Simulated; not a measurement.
# Ti6O: how settings move the results, part 2 of 2

The task, for Ti6O: test the SCF method.

DFT PBE, scalar-relativistic, plane waves, PAW.

### Step 5. SCF method set to direct-min

The input, input.yaml:

```yaml
crystal:
  lattice:
    - [5.1299998608, 0.0, 0.0]
    - [-2.5649999304, 4.4427102009, 0.0]
    - [0.0, 0.0, 4.74]
  atoms:
    - { symbol: Ti, position: [0.333, 0.0, 0.25] }
    - { symbol: Ti, position: [0.0, 0.333, 0.25] }
    - { symbol: Ti, position: [0.667, 0.667, 0.25] }
    - { symbol: Ti, position: [0.0, 0.667, 0.75] }
    - { symbol: Ti, position: [0.667, 0.0, 0.75] }
    - { symbol: Ti, position: [0.333, 0.333, 0.75] }
    - { symbol: O, position: [0.0, 0.0, 0.0] }
basis:
  ecutwfc: 420
kpoints:
  mp_grid: { grid: [12, 12, 8] }
hamiltonian:
  xc: pbe
scf:
  occupations: { method: gaussian, width: 0.1 }
  algorithm: direct_min
output:
  forces: true
  stress: true
  eigenvalues: true
```

The run is started by

```console
dft run input.yaml --threads 2 --pin off --max-ram 5120MiB --backend cpu --events-out ev --progress --plain --runs-dir out
```

Output:

```text
Warning: RAYON_NUM_THREADS=2 ignored (pool sized by the plan → 2); use --threads N
Engine: dft, x86_64-unknown-linux-gnu
Pseudopotentials: kind: paw
Pseudopotential: Ti, paw, valence charge 12, recommended cutoff 420 eV (normal), Ti.paw
Pseudopotential: O, paw, valence charge 6, recommended cutoff 420 eV (normal), O.paw
Functional definition: PBE
  parameter kappa = 0.804
  parameter beta = 0.06672455060314922
  exchange = pbe_x(kappa = kappa, mu = beta*pi^2/3)
  correlation = pbe_c(beta = beta)
Crystal: 7 atoms, lattice volume = 108.030 Å³
Basis set: ecut = 420 eV, 2097 PW (Γ), exchange–correlation on 72×72×64 points (8 copies of the dense FFT grid, shifted against one another)
Bands: 47, of which v1, the nominal top of the filled ones, is band 39 counted from 1 (38 counted from 0)
Symmetry: 12 space group operations
Space group: P-31m (ITA 162), of the structure as read, at distance tolerance 4.8e-5 Å
k-points: 131 of 1152
Non-local potential: Ti, projectors of the file, l = 0: 3, l = 1: 2, l = 2: 3, l = 3: 1
Non-local potential: O, projectors of the file, l = 0: 2, l = 1: 2, l = 2: 1
PAW form: soft (Blöchl's): semilocal exchange-correlation on the pseudo side does not see the compensation charge
PAW one-centre angular grid: Ti, 590 points (default); XC on 64 Gauss nodes
PAW one-centre angular grid: O, 110 points (default); XC on 64 Gauss nodes
Initial density: superposition of atomic densities (neutral atoms: chi_scale 0, normalization atom), corrected by the library's trained network
Initial wavefunctions: pseudopotential atomic-orbital guess
Functional: x = pbe(κ = 0.804, μ = 0.2195149727645171), c = pbe(β = 0.06672455060314922)
SCF iter   1: F=—  HF=-15568.566061 eV  |F-HF|=—  |Δ(HF+E_count)|=         —  Δρ=5.78e-3  dr2=3.05e-2  ethr=1.77e-3  ⟨swp⟩=5.1  Hψ=25318  notcnv=0
preconditioner: auto → Kerker (q_TF=auto, 2.584 Å⁻¹)  [metal: Δε(μ)=0.015 eV  Ē_g=3.566 eV  σ=0.100 eV  W_gap=0.08  n_scr=26 (ndim 8)  ℏωp=18.9 eV  f_vac=0.000  D(μ)=4.66/eV (n_scr^D=40)]
SCF iter   2: F=—  HF=-15568.576064 eV  |F-HF|=—  |Δ(HF+E_count)|=   1.00e-2  Δρ=7.04e-3  dr2=5.58e-2  ethr=3.92e-5  ⟨swp⟩=5.0  Hψ=19434  notcnv=0  defer=2
iter 3 solved again at ethr=7.36e-7 eV; its pass at ethr=3.92e-5 eV (dr2=5.74e-4 eV) is discarded
SCF iter   3: F=—  HF=-15568.563692 eV  |F-HF|=—  |Δ(HF+E_count)|=   1.24e-2  Δρ=8.63e-4  dr2=9.90e-4  ethr=7.36e-7  ⟨swp⟩=5.3  Hψ=27060  notcnv=0
eigensolver tolerance schedule calibrated: the retry pair's looser diagonalisation under-reported the residual by θ = 0.42 (0.24/decade); ethr = c·dr2/N_el runs at the constant in force after the calibration composes with the one it found (an armed cap, an earlier calibration), c = 1.7e-2
SCF iter   4: F=—  HF=-15568.563367 eV  |F-HF|=—  |Δ(HF+E_count)|=   3.25e-4  Δρ=1.82e-4  dr2=4.09e-5  ethr=2.14e-7  ⟨swp⟩=4.4  Hψ=14917  notcnv=0
SCF iter   5: F=—  HF=-15568.563355 eV  |F-HF|=—  |Δ(HF+E_count)|=   1.19e-5  Δρ=3.81e-5  dr2=2.55e-6  ethr=8.86e-9  ⟨swp⟩=5.7  Hψ=18142  notcnv=0
SCF iter   6: F=—  HF=-15568.563354 eV  |F-HF|=—  |Δ(HF+E_count)|=   5.34e-7  Δρ=1.52e-5  dr2=2.53e-7  ethr=5.51e-10  ⟨swp⟩=5.2  Hψ=19352  notcnv=0
SCF iter   7: F=—  HF=-15568.563354 eV  |F-HF|=—  |Δ(HF+E_count)|=   6.76e-8  Δρ=5.38e-6  dr2=3.99e-8  ethr=5.48e-11  ⟨swp⟩=5.1  Hψ=19219  notcnv=0
SCF iter   8: F=-15568.563354 eV  HF=-15568.563354 eV  |F-HF|=8.17e-10  |Δ(HF+E_count)|=   1.21e-8  Δρ=8.31e-7  dr2=9.11e-10  ethr=8.64e-12  ⟨swp⟩=4.0  Hψ=13833  notcnv=0
SCF 1 converged in 8 iterations: F = -15568.563354 eV  dr2 = 9.11e-10
  Residual-converged pass: ⟨swp⟩=3.0  Hψ=11848  notcnv=0  max |occ|·‖R‖ = 6.5e-6 eV (tolerance 6.7e-6 eV)  dr2=1.11e-9  dr2_onsite=1.13e-10  max |Δocc| = 2.1e-9
SCF converged after 8 iterations
Stability not checked: this state was not tested for a lower state beside it, because a direct minimisation reached the state, and no test of it is asked (direct_minimisation; see scf.lower_state_search)
Free energy (F): -15568.563354 eV
Harris-Foulkes:  -15568.563354 eV  (|F-HF|=8.17e-10)
Internal energy: -15568.539078 eV  (E = F + TS)
E sigma→0 (E₀):  -15568.551216 eV
Entropy (-TS):   -0.024277 eV (-3.468 meV/atom)
Fermi energy:    13.552350 eV
--- Per-component energies (eV) ---
  E_band       = -928.891997
  E_kinetic    = 1810.762039
  E_local      = -5232.329354  (includes V_loc(G=0)·N_el)
  E_nonlocal   = 94.185005
  E_hartree    = 2142.556431
  E_xc         = -659.750057
  E_vxc        = -827.519981  (∫ρ·V_xc dr)
  E_paw        = -6442.637144  (= ΣΔE_a)
  E_vpaw       = -1059.103469  (= ΣTr[D̂ρ^β])
  E_aug_tail   = 0.003077  (compensation charges beyond the density's cutoff)
  E_ewald      = -7281.329075
  E_smearing   = -0.024277  (= −TS)
  E_closure    = 0.000000  (closes the sum)
  Σ components = -15568.563354   (vs F -15568.563354, Δ=0.00e0)
--- Forces (eV/Å), atoms counted from 1 ---
  atom   1  Ti    -0.05815621    -0.00000000     0.48287052
  atom   2  Ti     0.02907810    -0.05036475     0.48287052
  atom   3  Ti     0.02907810     0.05036475     0.48287052
  atom   4  Ti    -0.02907810     0.05036475    -0.48287052
  atom   5  Ti     0.05815621     0.00000000    -0.48287052
  atom   6  Ti    -0.02907810    -0.05036475    -0.48287052
  atom   7  O      0.00000000     0.00000000     0.00000000
  max |Σ_I F_I| component: 1.11e-16 eV/Å
--- Stress (GPa, compression-positive) ---
       -0.142918      -0.000000      -0.000000
        0.000000      -0.142918      -0.000000
       -0.000000      -0.000000      -0.388601
  P = ⅓ Tr σ = -0.2248 GPa (-2.248 kbar)
--- Band table (eV; the first three rows and the last of 131) ---
  k-point 0: bands = ["-43.3039", "-43.1853", "-43.1705", "-43.1705", "-43.1680", "-43.1680", "-19.9779", "-19.7044", "-19.6164", "-19.5879", "-19.5879", "-19.5556", "-19.5556", "-19.5002", "-19.4757", "-19.4757", "-19.4743", "-19.4743", "-19.4207", "-19.2837", "-19.2837", "-19.2335", "-19.2002", "-19.2002", "-7.1642", "6.4736", "6.5334", "6.5334", "8.1877", "11.8042", "12.0305", "12.1140", "12.1451", "12.1451", "12.4043", "12.5621", "12.5621", "13.5923", "13.7512", "13.7512", "14.1694", "14.1694", "14.3055", "14.7135", "14.7135", "15.0128", "15.0884"]
  k-point 1: bands = ["-43.2994", "-43.1899", "-43.1705", "-43.1705", "-43.1681", "-43.1681", "-19.9563", "-19.6932", "-19.6416", "-19.6416", "-19.6091", "-19.5658", "-19.5658", "-19.5111", "-19.4738", "-19.4738", "-19.4283", "-19.4117", "-19.4117", "-19.2803", "-19.2803", "-19.2582", "-19.2032", "-19.2032", "-7.1606", "6.4289", "6.5234", "6.5234", "8.3466", "11.6901", "12.0758", "12.1892", "12.1892", "12.2234", "12.4206", "12.6171", "12.6171", "13.5142", "13.6930", "13.6930", "14.0987", "14.0987", "14.2436", "14.6296", "14.6296", "14.9969", "15.1934"]
  k-point 2: bands = ["-43.2867", "-43.2028", "-43.1703", "-43.1703", "-43.1681", "-43.1681", "-19.8967", "-19.7018", "-19.7018", "-19.6597", "-19.6182", "-19.6182", "-19.5882", "-19.5421", "-19.4498", "-19.4179", "-19.4179", "-19.3537", "-19.3537", "-19.3267", "-19.2704", "-19.2704", "-19.2118", "-19.2118", "-7.1518", "6.3381", "6.4999", "6.4999", "8.7743", "11.3813", "12.1946", "12.3059", "12.3059", "12.4212", "12.4590", "12.7715", "12.7715", "13.3884", "13.5444", "13.5444", "13.9501", "13.9501", "14.0797", "14.4392", "14.4392", "14.9731", "15.4002"]
  k-point 130: bands = ["-43.2296", "-43.2241", "-43.2241", "-43.1642", "-43.1625", "-43.1625", "-19.9011", "-19.6969", "-19.6969", "-19.5983", "-19.5983", "-19.5803", "-19.5588", "-19.5488", "-19.5488", "-19.3910", "-19.3910", "-19.3644", "-19.3411", "-19.3259", "-19.3259", "-19.2531", "-19.2531", "-19.2394", "-7.1393", "6.3718", "6.3718", "6.6037", "10.5145", "10.5145", "11.1154", "11.9668", "11.9668", "12.1463", "12.2738", "12.2738", "12.6274", "13.2534", "13.2534", "14.0425", "14.1555", "14.1555", "14.3648", "14.4009", "14.4009", "15.3651", "15.3651"]
```

Run time: 3.1 min. Hardware: 2 threads of Intel Xeon at 2.50GHz (Skylake/Cascade Lake), shared host; peak memory 1.8 GiB.

Result: -2224.0787 eV/atom at zero smearing, pressure -0.22 GPa, largest force 0.486 eV/Å and no gap on the mesh.

### Step 6. SCF method: davidson

Changes to input.yaml since step 5:

```diff
@@ -21,3 +21,3 @@
   occupations: { method: gaussian, width: 0.1 }
-  algorithm: direct_min
+  eigensolver: { kind: davidson }
 output:
```

The run is started by

```console
dft run input.yaml --threads 2 --pin off --max-ram 5120MiB --backend cpu --events-out ev --progress --plain --runs-dir out
```

Output:

```text
Warning: RAYON_NUM_THREADS=2 ignored (pool sized by the plan → 2); use --threads N
[... 9 set-up lines as earlier in the session ...]
Crystal: 7 atoms, lattice volume = 108.030 Å³
Basis set: ecut = 420 eV, 2097 PW (Γ), exchange–correlation on 72×72×64 points (8 copies of the dense FFT grid, shifted against one another)
Bands: 47, of which v1, the nominal top of the filled ones, is band 39 counted from 1 (38 counted from 0)
[... 2 set-up lines as earlier in the session ...]
k-points: 131 of 1152
[... 8 set-up lines as earlier in the session ...]
SCF iter   1: F=—  HF=-15568.565869 eV  |F-HF|=—  |Δ(HF+E_count)|=         —  Δρ=5.78e-3  dr2=3.05e-2  ethr=1.77e-3  ⟨swp⟩=5.1  Hψ=25318  notcnv=0
preconditioner: auto → Kerker (q_TF=auto, 2.584 Å⁻¹)  [metal: Δε(μ)=0.015 eV  Ē_g=3.566 eV  σ=0.100 eV  W_gap=0.08  n_scr=26 (ndim 8)  ℏωp=18.9 eV  f_vac=0.000  D(μ)=4.66/eV (n_scr^D=40)]
SCF iter   2: F=—  HF=-15568.563706 eV  |F-HF|=—  |Δ(HF+E_count)|=   2.16e-3  Δρ=2.82e-3  dr2=9.23e-3  ethr=3.91e-5  ⟨swp⟩=3.7  Hψ=13166  notcnv=0
SCF iter   3: F=—  HF=-15568.563176 eV  |F-HF|=—  |Δ(HF+E_count)|=   5.30e-4  Δρ=8.45e-4  dr2=1.26e-3  ethr=1.18e-5  ⟨swp⟩=4.0  Hψ=13053  notcnv=0
iter 4 solved again at ethr=1.41e-7 eV; its pass at ethr=1.61e-6 eV (dr2=1.10e-4 eV) is discarded
SCF iter   4: F=—  HF=-15568.563196 eV  |F-HF|=—  |Δ(HF+E_count)|=   2.00e-5  Δρ=3.85e-4  dr2=1.13e-4  ethr=1.41e-7  ⟨swp⟩=3.9  Hψ=28449  notcnv=0
SCF iter   5: F=—  HF=-15568.563171 eV  |F-HF|=—  |Δ(HF+E_count)|=   2.54e-5  Δρ=8.18e-5  dr2=1.08e-5  ethr=1.41e-7  ⟨swp⟩=4.0  Hψ=13203  notcnv=0
SCF iter   6: F=—  HF=-15568.563354 eV  |F-HF|=—  |Δ(HF+E_count)|=   1.84e-4  Δρ=2.44e-5  dr2=5.93e-7  ethr=1.39e-8  ⟨swp⟩=4.8  Hψ=15307  notcnv=0
SCF iter   7: F=-15568.563354 eV  HF=-15568.563354 eV  |F-HF|=3.59e-8  |Δ(HF+E_count)|=   3.44e-9  Δρ=9.53e-6  dr2=6.38e-8  ethr=7.61e-10  ⟨swp⟩=4.8  Hψ=17804  notcnv=0
SCF 1 converged in 7 iterations: F = -15568.563354 eV  dr2 = 6.38e-8
  Residual-converged pass: ⟨swp⟩=3.5  Hψ=14144  notcnv=0  max |occ|·‖R‖ = 6.6e-6 eV (tolerance 6.7e-6 eV)  dr2=6.44e-8  dr2_onsite=1.51e-8  max |Δocc| = 2.0e-8
SCF converged after 7 iterations
Free energy (F): -15568.563354 eV
Harris-Foulkes:  -15568.563354 eV  (|F-HF|=3.59e-8)
Internal energy: -15568.539077 eV  (E = F + TS)
E sigma→0 (E₀):  -15568.551216 eV
Entropy (-TS):   -0.024277 eV (-3.468 meV/atom)
Fermi energy:    13.552344 eV
--- Per-component energies (eV) ---
  E_band       = -928.892347
  E_kinetic    = 1810.761947
  E_local      = -5232.331361  (includes V_loc(G=0)·N_el)
  E_nonlocal   = 94.185351
  E_hartree    = 2142.558346
  E_xc         = -659.749868
  E_vxc        = -827.519739  (∫ρ·V_xc dr)
  E_paw        = -6442.637494  (= ΣΔE_a)
  E_vpaw       = -1059.103302  (= ΣTr[D̂ρ^β])
  E_aug_tail   = 0.003077  (compensation charges beyond the density's cutoff)
  E_ewald      = -7281.329075
  E_smearing   = -0.024277  (= −TS)
  E_closure    = 0.000000  (closes the sum)
  Σ components = -15568.563354   (vs F -15568.563354, Δ=0.00e0)
--- Forces (eV/Å), atoms counted from 1 ---
  atom   1  Ti    -0.05814207     0.00000000     0.48277822
  atom   2  Ti     0.02907104    -0.05035251     0.48277822
  atom   3  Ti     0.02907104     0.05035251     0.48277822
  atom   4  Ti    -0.02907104     0.05035251    -0.48277822
  atom   5  Ti     0.05814207     0.00000000    -0.48277822
  atom   6  Ti    -0.02907104    -0.05035251    -0.48277822
  atom   7  O      0.00000000     0.00000000     0.00000000
  max |Σ_I F_I| component: 1.67e-16 eV/Å
--- Stress (GPa, compression-positive) ---
       -0.142637      -0.000000      -0.000000
       -0.000000      -0.142637      -0.000000
       -0.000000      -0.000000      -0.388429
  P = ⅓ Tr σ = -0.2246 GPa (-2.246 kbar)
--- Band table (eV; the first three rows and the last of 131) ---
  k-point 0: bands = ["-43.3039", "-43.1853", "-43.1705", "-43.1705", "-43.1681", "-43.1681", "-19.9780", "-19.7044", "-19.6164", "-19.5879", "-19.5879", "-19.5557", "-19.5557", "-19.5002", "-19.4757", "-19.4757", "-19.4743", "-19.4743", "-19.4207", "-19.2837", "-19.2837", "-19.2335", "-19.2002", "-19.2002", "-7.1641", "6.4737", "6.5335", "6.5335", "8.1877", "11.8042", "12.0305", "12.1140", "12.1450", "12.1450", "12.4043", "12.5621", "12.5621", "13.5923", "13.7512", "13.7512", "14.1694", "14.1694", "14.3055", "14.7135", "14.7135", "15.0128", "15.0884"]
  k-point 1: bands = ["-43.2994", "-43.1899", "-43.1705", "-43.1705", "-43.1681", "-43.1681", "-19.9564", "-19.6931", "-19.6416", "-19.6416", "-19.6091", "-19.5658", "-19.5658", "-19.5111", "-19.4739", "-19.4739", "-19.4283", "-19.4117", "-19.4117", "-19.2803", "-19.2803", "-19.2582", "-19.2033", "-19.2033", "-7.1605", "6.4290", "6.5235", "6.5235", "8.3466", "11.6901", "12.0757", "12.1892", "12.1892", "12.2234", "12.4206", "12.6171", "12.6171", "13.5142", "13.6930", "13.6930", "14.0987", "14.0987", "14.2436", "14.6296", "14.6296", "14.9969", "15.1933"]
  k-point 2: bands = ["-43.2868", "-43.2028", "-43.1704", "-43.1704", "-43.1682", "-43.1682", "-19.8968", "-19.7018", "-19.7018", "-19.6597", "-19.6182", "-19.6182", "-19.5882", "-19.5421", "-19.4498", "-19.4180", "-19.4180", "-19.3537", "-19.3537", "-19.3267", "-19.2704", "-19.2704", "-19.2118", "-19.2118", "-7.1517", "6.3382", "6.4999", "6.4999", "8.7743", "11.3814", "12.1945", "12.3059", "12.3059", "12.4212", "12.4590", "12.7715", "12.7715", "13.3884", "13.5444", "13.5444", "13.9501", "13.9501", "14.0796", "14.4392", "14.4392", "14.9731", "15.4002"]
  k-point 130: bands = ["-43.2296", "-43.2241", "-43.2241", "-43.1642", "-43.1625", "-43.1625", "-19.9012", "-19.6969", "-19.6969", "-19.5983", "-19.5983", "-19.5803", "-19.5588", "-19.5488", "-19.5488", "-19.3910", "-19.3910", "-19.3644", "-19.3411", "-19.3259", "-19.3259", "-19.2531", "-19.2531", "-19.2394", "-7.1392", "6.3719", "6.3719", "6.6038", "10.5145", "10.5145", "11.1154", "11.9668", "11.9668", "12.1463", "12.2738", "12.2738", "12.6274", "13.2534", "13.2534", "14.0425", "14.1555", "14.1555", "14.3647", "14.4009", "14.4009", "15.3651", "15.3651"]
```

Wall time 63 s (2 threads of Intel Xeon at 2.50GHz (Skylake/Cascade Lake), shared host); peak memory 0.68 GiB.

Read-out: -2224.0787 eV/atom at zero smearing, pressure -0.22 GPa, largest force 0.486 eV/Å and no gap on the mesh.

### Step 7. Summary: the SCF method

Broyden and MSR1 are mixers and start from plain atomic densities here; direct minimisation and the Davidson eigensolver start from the program's default start, so the two pairs are not like for like.

| SCF method | converged | SCF cycles | energy above the lowest (meV/atom) | CPU time |
| --- | --- | --- | --- | --- |
| broyden | yes | 10 | 0.00 | 1.7 min |
| msr1 | yes | 8 | 0.00 | 92 s |
| direct-min | yes | 8 | 0.00 | 6.1 min |
| davidson | yes | 7 | 0.00 | 2.1 min |

CPU times come from a shared host, so they are rough.

Residual dr2 (eV) at cycles 1, 3, 5 and 9:

| SCF method | 1 | 3 | 5 | 9 |
| --- | --- | --- | --- | --- |
| broyden | 8.1e+00 | 1.3e-01 | 4.7e-04 | 9.1e-08 |
| msr1 | 8.1e+00 | 1.2e-01 | 4.6e-04 | done |
| direct-min | 3.0e-02 | 9.9e-04 | 2.6e-06 | done |
| davidson | 3.0e-02 | 1.3e-03 | 1.1e-05 | done |

### Step 8. What came out

What follows sums up all 2 parts.

| quantity | value |
| --- | --- |
| fewest cycles, SCF method | 7 with davidson |

For the SCF method, the fewest cycles, 7, come with davidson; the most, 10, with broyden. Cycles differ in cost: the least time, 92 s, goes to msr1, and the two pairs had different starts. All converged runs end on the same energy: here the setting changes the path, not the answer. The final runs have no spin polarisation, so a magnetic state may lie lower.
